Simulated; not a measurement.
# VClO (database structure): how the settings move a single-point run

How sensitive is a single-point run of VClO (database structure) to its settings? A reference run comes first, then three runs with altered input.

Program: an electronic-structure code. Level of theory: reference: DFT r2SCAN+U, plane waves, PAW, scalar-relativistic, collinear spin. These are calculated values, not measurements.

1 further run of the same task is left out (set aside as unsound or not needed).

## (1) Starting point

Symmetry: Pmmn, No. 59, orthorhombic system. Conventional cell: a = 3.284 Å, b = 3.761 Å, c = 7.871 Å, α = 90.00°, β = 90.00°, γ = 90.00°. Around V (site symmetry mm2) lie 4 O at 1.96 to 2.07 Å and 2 Cl at 2.35 Å. Cl (site symmetry mm2) has 2 V at 2.35 Å as nearest neighbours. O (site symmetry mm2) is surrounded by 4 V at 1.96 to 2.07 Å.

Coordinates:

```cif
data_structure
_symmetry_space_group_name_H-M 'Pmmn:1'
_symmetry_Int_Tables_number 59
_cell_length_a 3.2838
_cell_length_b 3.7614
_cell_length_c 7.8712
_cell_angle_alpha 90.000
_cell_angle_beta 90.000
_cell_angle_gamma 90.000
_cell_volume 97.22
loop_
_atom_site_label
_atom_site_type_symbol
_atom_site_symmetry_multiplicity
_atom_site_Wyckoff_symbol
_atom_site_fract_x
_atom_site_fract_y
_atom_site_fract_z
_atom_site_occupancy
V1 V 2 b 0.00000 0.50000 0.11480 1
Cl1 Cl 2 a 0.50000 0.50000 0.32790 1
O1 O 2 a 0.50000 0.50000 0.95420 1
```

## (2) Reference

input.yaml

```yaml
crystal:
  lattice:
    - [3.76144931, 0.0, 0.0]
    - [0.0, 3.28380495, 0.0]
    - [0.0, 0.0, 7.87118096]
  atoms:
    - { symbol: V, position: [0.0, 0.5, 0.1148], spin: 1.5 }
    - { symbol: V, position: [0.5, 0.0, 0.8852], spin: 1.5 }
    - { symbol: Cl, position: [0.0, 0.0, 0.3279] }
    - { symbol: Cl, position: [0.5, 0.5, 0.6721] }
    - { symbol: O, position: [0.0, 0.0, 0.9542] }
    - { symbol: O, position: [0.5, 0.5, 0.0458] }
kpoints:
  mp_grid: { grid: [5, 6, 3], shift: [0, 0, 0] }
magnetization:
  spin_polarized: true
scf:
  occupations: { method: cold, width: 0.0879 }
hamiltonian:
  pseudopotentials: { kind: paw }
  xc: r2scan
  hubbard:
    projectors: all-electron-ortho-atomic
    sites: [{ species: V, l: d, u_eff: 3.07 }]
basis:
  ecutwfc: 500
output:
  forces: true
  stress: true
  eigenvalues: true
```

Started as:

```sh
$ dft run input.yaml --threads 1 --pin off --max-ram 2560MiB --backend cpu --events-out ev --progress --plain --runs-dir out
```

Log, shortened:

```text
Warning: RAYON_NUM_THREADS=1 ignored (pool sized by the plan → 1); use --threads N
V: projections on atomic orbitals take those of the free atom [Ne] 3s2 3p6 3d3 4s2, of charge +0.00 (hamiltonian.pseudopotentials.projection_atoms); the dataset's partial waves leave at most 5.8e-7 of an orbital's norm unspanned inside its sphere
Cl: projections on atomic orbitals take those of the free atom [Ne] 3s2 3p5, of charge +0.00 (hamiltonian.pseudopotentials.projection_atoms); the dataset's partial waves leave at most 2.1e-7 of an orbital's norm unspanned inside its sphere
O: projections on atomic orbitals take those of the free atom [He] 2s2 2p4, of charge +0.00 (hamiltonian.pseudopotentials.projection_atoms); the dataset's partial waves leave at most 1.9e-8 of an orbital's norm unspanned inside its sphere
[...]
Pseudopotentials: kind: paw
Pseudopotential: V, paw, valence charge 13, recommended cutoff 500 eV (meta_gga), V.paw
Pseudopotential: Cl, paw, valence charge 7, recommended cutoff 500 eV (meta_gga), Cl.paw
Pseudopotential: O, paw, valence charge 6, recommended cutoff 500 eV (meta_gga), O.paw
Functional definition: r2SCAN
[...]
Crystal: 6 atoms, lattice volume = 97.224 Å³
Basis set: ecut = 500 eV, 2419 PW (Γ), exchange–correlation on 120×96×240 points (64 copies of the dense FFT grid, shifted against one another)
Bands: 34, of which v1, the nominal top of the filled ones, is band 26 counted from 1 (25 counted from 0)
[...]
SCF converged after 25 iterations
Magnetization: 4.0000 μB (28.0000 up, 24.0000 down)
Absolute magnetization: 4.1227 μB (∫|ρ↑−ρ↓|, with the PAW one-centre terms)
Spin contamination: 0.0184 ħ² per cell (⟨S²⟩ above its minimum at these occupations)
Per-site moments (μB) at R_I (Å): [(1.5459005839776128, 0.807499206403755), (1.5459005839776132, 0.807499206403755), (-0.003540988182633951, 0.968219510846493), (-0.0035409881826339957, 0.9682195108464929), (0.0013050364319145422, 0.807499206403755), (0.001305036431914437, 0.807499206403755)]
Free energy (F): -9143.064770 eV
[...]
E sigma→0 (E₀):  -9143.064770 eV
Fermi energy:    7.156177 eV
Step filling:    the computed levels leave a gap of 2.3330 eV = 26.5 smearing widths at the electron count; against every level under it full and every level over it empty, smearing changes F+E_penalty+E_count by +1.62e-80 meV and its σ→0 estimate by -3.49e-77 meV
[...]
--- Forces (eV/Å), atoms counted from 1 ---
  atom   1  V      0.00000000     0.00000000     0.06688889
  atom   2  V      0.00000000     0.00000000    -0.06688889
  atom   3  Cl     0.00000000     0.00000000     0.54447312
  atom   4  Cl     0.00000000     0.00000000    -0.54447312
  atom   5  O      0.00000000     0.00000000    -0.00649333
  atom   6  O      0.00000000     0.00000000     0.00649333
[...]
--- Stress (GPa, compression-positive) ---
        4.767842       0.000000       0.000000
        0.000000       6.844532       0.000000
        0.000000       0.000000       5.782005
  P = ⅓ Tr σ = 5.7981 GPa (57.981 kbar)
--- Band table (eV; the first three rows and the last of 48) ---
[...]
Occupation matrices written to <dir>
```

Wall time 2.6 min (1 thread of an x86-64 CPU, shared host); peak memory 1.1 GiB.

## (3) Variant: pseudopotentials.kind nc

Edit input.yaml of step 2 so:

```diff
@@ -19,3 +19,3 @@
 hamiltonian:
-  pseudopotentials: { kind: paw }
+  pseudopotentials: { kind: nc }
   xc: r2scan
```

Started as:

```sh
$ dft run input.yaml --threads 1 --pin off --max-ram 2560MiB --backend cpu --events-out ev --progress --plain --runs-dir out
```

Log:

```text
Warning: basis.ecutwfc = 500 eV is below the records' recommended 1290 eV, and the density's cutoff is lower with it unless basis.ecutrho_ratio is high enough to keep the records' density cutoff: compare with a run at a higher cutoff
Warning: RAYON_NUM_THREADS=1 ignored (pool sized by the plan → 1); use --threads N
Engine: dft, x86_64-unknown-linux-gnu
Pseudopotentials: kind: nc
Pseudopotential: V, nc, valence charge 13, recommended cutoff 1257.2 eV (normal), V.nc.paw
Pseudopotential: Cl, nc, valence charge 7, recommended cutoff 930 eV (normal), Cl.nc.paw
Pseudopotential: O, nc, valence charge 6, recommended cutoff 1290 eV (normal), O.nc.paw
[... 1 set-up line as earlier in the session ...]
  parameter k0 = 0.174
  parameter k1 = 0.065
  parameter a1 = 4.9479
  exchange = r2scan_x(k0 = k0, k1 = k1, a1 = a1)
  correlation = r2scan_c
Crystal: 6 atoms, lattice volume = 97.224 Å³
Basis set: ecut = 500 eV, 2419 PW (Γ), exchange–correlation on 120×96×240 points (64 copies of the dense FFT grid, shifted against one another)
Bands: 34, of which v1, the nominal top of the filled ones, is band 26 counted from 1 (25 counted from 0)
Symmetry: 8 space group operations
Space group: Pmmn (ITA 59), of the structure as read, at distance tolerance 4.6e-5 Å
Magnetic group: BNS 59.405 (UNI 503), of the structure as read, at distance tolerance 4.6e-5 Å
k-points: 24 of 90
Non-local potential: V, projectors of the file, l = 0: 2, l = 1: 2, l = 2: 2, l = 3: 1
Non-local potential: Cl, projectors of the file, l = 0: 2, l = 1: 2, l = 2: 1
Non-local potential: O, projectors of the file, l = 0: 2, l = 1: 2
Initial density: superposition of atomic densities (chi_scale 0.1, normalization cell, long waves kept (reshape's long-wave potential 0.52 eV rms))
Starting moments: Σ|m| = 3 μB on 2 of 6 sites
Initial wavefunctions: pseudopotential atomic-orbital guess
Functional: x = r2scan, c = r2scan; τ floored in thin density (d = 2e-4 eV/Å³)
SCF iter   1: F=—  HF=-6139.768679 eV  |F-HF|=—  |Δ(HF+E_count)|=         —  Δρ=8.80e-2 (↑8.80e-2 ↓4.72e-2)  dr2=9.19e0  dr2_τ=1.49e1  dr2_m=1.34e0  M=4.000 μB ∫|m|=4.155 μB  β_m=1.00  ethr=3.10e-3  ⟨swp⟩=8.7  Hψ=9273  notcnv=0
preconditioner: auto → Kerker (q_TF=auto, 2.458 Å⁻¹)  [metal: Δε(μ)=0.020 eV  Ē_g=9.464 eV  σ=0.088 eV  W_gap=0.15  n_scr=22 (ndim 8)  ℏωp=21.3 eV  f_vac=0.068  D(μ)=4.86/eV (n_scr^D=50)]
spin=Collinear: Kerker preconditioning applied to the charge; magnetization (m = ρ↑ − ρ↓) channel mixes plain (no charge-response kernel on spin).
SCF iter   2: F=—  HF=-6141.189049 eV  |F-HF|=—  |Δ(HF+E_count)|=    1.42e0  S|Δr|=    0.00e0  Δρ=5.11e-2 (↑5.11e-2 ↓3.79e-2)  dr2=6.54e0  dr2_τ=3.50e-1  dr2_m=1.45e-1  M=4.000 μB ∫|m|=4.334 μB  β_m=1.00  ethr=3.10e-3  ⟨swp⟩=2.7  Hψ=3589  notcnv=0  defer=85  κ⁻¹=1.0e0(r=1)
SCF iter   3: F=—  HF=-6141.100504 eV  |F-HF|=—  |Δ(HF+E_count)|=   8.85e-2  S|Δr|=    0.00e0  Δρ=2.44e-2 (↑2.44e-2 ↓8.33e-3)  dr2=2.14e0  dr2_τ=1.22e-1  dr2_m=1.08e-1  M=4.000 μB ∫|m|=4.300 μB  β_m=1.00  ethr=3.10e-3  ⟨swp⟩=2.9  Hψ=3482  notcnv=0  defer=96  κ⁻¹=4.6e-2(r=2)
SCF iter   4: F=—  HF=-6141.400376 eV  |F-HF|=—  |Δ(HF+E_count)|=   3.00e-1  S|Δr|=   1.39e-5  Δρ=1.56e-2 (↑1.56e-2 ↓8.62e-3)  dr2=8.70e-1  dr2_τ=3.20e-2  dr2_m=3.26e-2  M=4.000 μB ∫|m|=4.202 μB  β_m=0.30  ethr=3.10e-3  ⟨swp⟩=2.4  Hψ=2341  notcnv=0  defer=117  κ⁻¹=5.1e-3(r=3)
SCF iter   5: F=—  HF=-6141.507149 eV  |F-HF|=—  |Δ(HF+E_count)|=   1.07e-1  S|Δr|=   1.40e-5  Δρ=1.67e-2 (↑1.20e-2 ↓1.67e-2)  dr2=2.18e-1  dr2_τ=5.59e-2  dr2_m=2.27e-2  M=4.000 μB ∫|m|=4.140 μB  β_m=0.30  ethr=1.67e-3  ⟨swp⟩=4.0  Hψ=3225  notcnv=0  defer=118  κ⁻¹=1.5e-3(r=4)
SCF iter   6: F=—  HF=-6141.717607 eV  |F-HF|=—  |Δ(HF+E_count)|=   2.10e-1  S|Δr|=    0.00e0  Δρ=1.37e-2 (↑9.74e-3 ↓1.37e-2)  dr2=1.47e-1  dr2_τ=1.63e-2  dr2_m=1.49e-2  M=4.000 μB ∫|m|=4.120 μB  β_m=0.30  ethr=4.19e-4  ⟨swp⟩=1.7  Hψ=2124  notcnv=0  defer=115  κ⁻¹=1.1e-3(r=5)
SCF iter   7: F=—  HF=-6141.847579 eV  |F-HF|=—  |Δ(HF+E_count)|=   1.30e-1  S|Δr|=    0.00e0  Δρ=6.07e-3 (↑6.07e-3 ↓3.90e-3)  dr2=2.47e-2  dr2_τ=6.93e-3  dr2_m=1.50e-2  M=4.000 μB ∫|m|=4.108 μB  β_m=1.00  ethr=2.83e-4  ⟨swp⟩=2.9  Hψ=3033  notcnv=0  defer=115  κ⁻¹=2.7e-4(r=6)
SCF iter   8: F=—  HF=-6141.906886 eV  |F-HF|=—  |Δ(HF+E_count)|=   5.93e-2  S|Δr|=    0.00e0  Δρ=2.18e-3 (↑2.18e-3 ↓1.75e-3)  dr2=7.67e-3  dr2_τ=7.64e-4  dr2_m=7.97e-4  M=4.000 μB ∫|m|=4.088 μB  β_m=0.30  ethr=4.74e-5  ⟨swp⟩=2.5  Hψ=3124  notcnv=0  defer=124  κ⁻¹=2.1e-4(r=7)
SCF iter   9: F=—  HF=-6141.932944 eV  |F-HF|=—  |Δ(HF+E_count)|=   2.61e-2  S|Δr|=    0.00e0  Δρ=1.41e-3 (↑1.41e-3 ↓1.02e-3)  dr2=1.51e-3  dr2_τ=2.39e-4  dr2_m=7.00e-4  M=4.000 μB ∫|m|=4.083 μB  β_m=1.20  ethr=1.47e-5  ⟨swp⟩=2.2  Hψ=2246  notcnv=0  defer=124
Mixer restart at iter 9: flushing history
spin-set hold released at iteration 9 (site moments contracting): the magnetisation degrees of freedom join the quasi-Newton model from the next iteration; the mixer history was flushed
SCF iter  10: F=—  HF=-6141.946758 eV  |F-HF|=—  |Δ(HF+E_count)|=   1.38e-2  S|Δr|=    0.00e0  Δρ=7.93e-4 (↑7.93e-4 ↓6.54e-4)  dr2=9.68e-4  dr2_τ=1.51e-4  dr2_m=7.33e-5  M=4.000 μB ∫|m|=4.074 μB  β_m=1.20  ethr=2.90e-6  ⟨swp⟩=2.6  Hψ=2858  notcnv=0  defer=122  κ⁻¹=1.0e0(r=1)
SCF iter  11: F=—  HF=-6141.960881 eV  |F-HF|=—  |Δ(HF+E_count)|=   1.41e-2  S|Δr|=    0.00e0  Δρ=5.24e-4 (↑4.62e-4 ↓5.24e-4)  dr2=5.73e-4  dr2_τ=4.24e-5  dr2_m=1.31e-5  M=4.000 μB ∫|m|=4.063 μB  β_m=1.20  ethr=1.86e-6  ⟨swp⟩=3.3  Hψ=3358  notcnv=0  defer=123  κ⁻¹=5.3e-2(r=2)
SCF iter  12: F=—  HF=-6141.961611 eV  |F-HF|=—  |Δ(HF+E_count)|=   7.30e-4  S|Δr|=    0.00e0  Δρ=3.83e-4 (↑3.83e-4 ↓3.68e-4)  dr2=3.40e-4  dr2_τ=1.28e-5  dr2_m=1.98e-6  M=4.000 μB ∫|m|=4.063 μB  β_m=1.20  ethr=1.10e-6  ⟨swp⟩=1.5  Hψ=1711  notcnv=0  defer=123  κ⁻¹=1.2e-2(r=3)
SCF iter  13: F=—  HF=-6141.961737 eV  |F-HF|=—  |Δ(HF+E_count)|=   1.26e-4  S|Δr|=    0.00e0  Δρ=2.43e-4 (↑2.43e-4 ↓1.88e-4)  dr2=1.11e-4  dr2_τ=6.20e-6  dr2_m=3.69e-6  M=4.000 μB ∫|m|=4.063 μB  β_m=1.20  ethr=6.54e-7  ⟨swp⟩=2.0  Hψ=2158  notcnv=0  defer=123  κ⁻¹=1.7e-3(r=4)
SCF iter  14: F=—  HF=-6141.961781 eV  |F-HF|=—  |Δ(HF+E_count)|=   4.40e-5  S|Δr|=    0.00e0  Δρ=1.15e-4 (↑1.07e-4 ↓1.15e-4)  dr2=4.01e-5  dr2_τ=1.32e-6  dr2_m=4.22e-7  M=4.000 μB ∫|m|=4.063 μB  β_m=1.20  ethr=2.14e-7  ⟨swp⟩=2.3  Hψ=2470  notcnv=0  defer=123  κ⁻¹=1.2e-3(r=5)
SCF iter  15: F=—  HF=-6141.961789 eV  |F-HF|=—  |Δ(HF+E_count)|=   8.69e-6  S|Δr|=    0.00e0  Δρ=4.57e-5 (↑4.57e-5 ↓4.26e-5)  dr2=1.12e-5  dr2_τ=3.57e-7  dr2_m=8.64e-8  M=4.000 μB ∫|m|=4.062 μB  β_m=1.20  ethr=7.72e-8  ⟨swp⟩=2.3  Hψ=2717  notcnv=0  defer=127  κ⁻¹=3.4e-4(r=6)
SCF iter  16: F=—  HF=-6141.961790 eV  |F-HF|=—  |Δ(HF+E_count)|=   4.26e-7  S|Δr|=    0.00e0  Δρ=2.92e-5 (↑2.92e-5 ↓2.83e-5)  dr2=4.46e-6  dr2_τ=1.04e-7  dr2_m=4.57e-8  M=4.000 μB ∫|m|=4.063 μB  β_m=1.20  ethr=2.16e-8  ⟨swp⟩=2.1  Hψ=2159  notcnv=0  defer=127  κ⁻¹=7.3e-5(r=7)
SCF iter  17: F=—  HF=-6141.961790 eV  |F-HF|=—  |Δ(HF+E_count)|=   5.62e-7  S|Δr|=    0.00e0  Δρ=1.94e-5 (↑1.94e-5 ↓1.61e-5)  dr2=1.87e-6  dr2_τ=3.22e-8  dr2_m=8.72e-9  M=4.000 μB ∫|m|=4.063 μB  β_m=1.20  ethr=8.57e-9  ⟨swp⟩=2.0  Hψ=2010  notcnv=0  defer=127  κ⁻¹=2.2e-5(r=8)
SCF iter  18: F=—  HF=-6141.961791 eV  |F-HF|=—  |Δ(HF+E_count)|=   2.73e-7  S|Δr|=    0.00e0  Δρ=9.86e-6 (↑9.86e-6 ↓9.78e-6)  dr2=6.29e-7  dr2_τ=1.55e-8  dr2_m=3.12e-9  M=4.000 μB ∫|m|=4.063 μB  β_m=1.20  ethr=3.60e-9  ⟨swp⟩=2.2  Hψ=2183  notcnv=0  defer=127  κ⁻¹=1.5e-5(r=8)
SCF iter  19: F=—  HF=-6141.961791 eV  |F-HF|=—  |Δ(HF+E_count)|=   1.78e-8  S|Δr|=    0.00e0  Δρ=7.95e-6 (↑7.95e-6 ↓7.73e-6)  dr2=3.44e-7  dr2_τ=7.35e-9  dr2_m=3.42e-10  M=4.000 μB ∫|m|=4.063 μB  β_m=1.20  ethr=1.21e-9  ⟨swp⟩=1.5  Hψ=1753  notcnv=0  defer=127  κ⁻¹=6.3e-5(r=8)
SCF iter  20: F=—  HF=-6141.961791 eV  |F-HF|=—  |Δ(HF+E_count)|=   1.04e-8  S|Δr|=    0.00e0  Δρ=4.87e-6 (↑4.87e-6 ↓4.38e-6)  dr2=1.18e-7  dr2_τ=4.30e-9  dr2_m=8.06e-10  M=4.000 μB ∫|m|=4.063 μB  β_m=1.20  ethr=6.61e-10  ⟨swp⟩=2.4  Hψ=2386  notcnv=0  defer=127  κ⁻¹=4.6e-5(r=8)
SCF iter  21: F=-6141.961791 eV  HF=-6141.961791 eV  |F-HF|=3.60e-8  |Δ(HF+E_count)|=   3.02e-9  S|Δr|=    0.00e0  Δρ=3.22e-6 (↑3.22e-6 ↓3.14e-6)  dr2=6.70e-8  dr2_τ=1.41e-9  dr2_m=1.55e-10  M=4.000 μB ∫|m|=4.063 μB  ethr=1.92e-10  ⟨swp⟩=14.3  Hψ=8050  notcnv=0
SCF 1 converged in 21 iterations: F = -6141.961791 eV  dr2 = 6.70e-8
this state was not tested for a lower state beside it, because cold or Methfessel-Paxton smearing, or corrected tetrahedra, fill the levels in a way that the test cannot read (fill_not_monotonic; see scf.lower_state_search)
SCF converged after 21 iterations
Magnetization: 4.0000 μB (28.0000 up, 24.0000 down)
Absolute magnetization: 4.0627 μB (∫|ρ↑−ρ↓|)
Spin contamination: 0.0120 ħ² per cell (⟨S²⟩ above its minimum at these occupations)
Per-site moments (μB) at R_I (Å): [(1.3255179084385862, 0.807499206403755), (1.3255179084385862, 0.807499206403755), (0.010567246273191876, 0.968219510846493), (0.010567246273192006, 0.9682195108464929), (0.03357458907090716, 0.807499206403755), (0.033574589070907095, 0.807499206403755)]
Free energy (F): -6141.961791 eV
Harris-Foulkes:  -6141.961791 eV  (|F-HF|=3.60e-8)
Internal energy: -6141.961791 eV  (E = F + TS)
E sigma→0 (E₀):  -6141.961791 eV
Fermi energy:    8.953294 eV
Step filling:    the computed levels leave a gap of 2.2368 eV = 25.4 smearing widths at the electron count; against every level under it full and every level over it empty, smearing changes F+E_penalty+E_count by +2.49e-74 meV and its σ→0 estimate by -5.15e-71 meV
--- Per-component energies (eV) ---
  E_band       = -686.857073
  E_kinetic    = 2440.367355
  E_local      = -7663.524873  (includes V_loc(G=0)·N_el)
  E_nonlocal   = 309.365475
  E_hartree    = 2717.556390
  E_xc         = -1520.879651
  E_vxc        = -1285.544539  (∫ρ·V_xc dr)
  E_hubbard    = 2.936427  (on-site DFT+U / exact-exchange correction)
  E_vhub       = -3.449063  (the Hubbard potential's part of the band-sum identity)
  E_vtau       = 80.836483  (kinetic-family band-sum trace: ∫τ·v_τ [+ j·A + Jᵃ·Aᵃ] dr)
  E_ewald      = -2427.782913
  E_smearing   = 0.000000  (= −TS)
  E_closure    = 0.000000  (closes the sum)
  Σ components = -6141.961791   (vs F -6141.961791, Δ=0.00e0)
--- Forces (eV/Å), atoms counted from 1 ---
  atom   1  V      0.00000000     0.00000000    -0.05922377
  atom   2  V      0.00000000     0.00000000     0.05922377
  atom   3  Cl     0.00000000     0.00000000     0.34694471
  atom   4  Cl     0.00000000     0.00000000    -0.34694471
  atom   5  O      0.00000000     0.00000000    -0.43710907
  atom   6  O      0.00000000     0.00000000     0.43710907
  max |Σ_I F_I| component: 5.55e-17 eV/Å
--- Stress (GPa, compression-positive) ---
       -3.638865       0.000000       0.000000
        0.000000       5.982611       0.000000
        0.000000       0.000000       4.189615
  P = ⅓ Tr σ = 2.1778 GPa (21.778 kbar)
--- Band table (eV; the first three rows and the last of 48) ---
  k-point 0 ↑: bands = ["-64.7929", "-64.7475", "-37.5985", "-37.5376", "-37.5225", "-37.4768", "-37.3788", "-37.3408", "-14.6157", "-13.2893", "-8.9819", "-8.8111", "0.3588", "0.6035", "1.6908", "1.7716", "3.2656", "3.6836", "4.1815", "4.2752", "4.3203", "4.5422", "4.5660", "5.0528", "5.5463", "6.2379", "6.9063", "6.9125", "11.3818", "11.4241", "12.0753", "12.2411", "12.5143", "12.8400"]
  k-point 1 ↑: bands = ["-64.8128", "-64.7659", "-37.6119", "-37.5609", "-37.5293", "-37.4741", "-37.3864", "-37.3513", "-14.6311", "-13.3074", "-9.0318", "-8.7590", "0.1872", "0.5886", "1.7465", "1.8933", "3.4257", "3.5774", "4.1217", "4.2536", "4.2850", "4.3134", "4.5815", "4.9601", "5.5721", "6.0636", "6.8662", "6.8894", "11.1435", "11.3877", "12.2691", "12.4544", "12.6153", "12.7200"]
  k-point 2 ↑: bands = ["-64.8107", "-64.7773", "-37.6052", "-37.5578", "-37.5255", "-37.4794", "-37.4141", "-37.3756", "-14.5090", "-13.3813", "-8.8720", "-8.7086", "0.4409", "0.6598", "1.6433", "1.8674", "3.0969", "3.1933", "3.5616", "3.5619", "3.9988", "4.3122", "4.5030", "4.5590", "6.1675", "6.6242", "6.8044", "7.2098", "11.1816", "11.2606", "11.8596", "12.2378", "12.6302", "12.9868"]
  k-point 23 ↓: bands = ["-63.0784", "-63.0784", "-35.9489", "-35.9489", "-35.8130", "-35.8130", "-35.0773", "-35.0773", "-13.4917", "-13.4917", "-8.2959", "-8.2959", "0.2678", "0.2678", "2.1956", "2.1956", "2.5479", "2.5479", "3.4085", "3.4085", "3.8351", "3.8351", "4.3668", "4.3668", "11.0768", "11.0768", "12.7397", "12.7397", "13.3904", "13.3904", "13.5740", "13.5740", "14.0170", "14.0170"]
Occupation matrices written to <dir>
```

Run time: 27 s. Hardware: 1 thread of an x86-64 CPU, shared host; peak memory 0.68 GiB.

Total energies don't compare across a change of potentials; the pressure goes from 5.8 to 2.2 GPa, the gap on the mesh goes from 2.33 to 2.24 eV, the absolute moment goes from 4.12 to 4.06 μB and the largest force goes from 0.54 to 0.44 eV/Å. The cutoff is far under what these potentials recommend, so these values carry a basis error that can be large. Cost: 21 SCF cycles against 25, 27 s against 2.6 min.

[end of part 1 of 2]
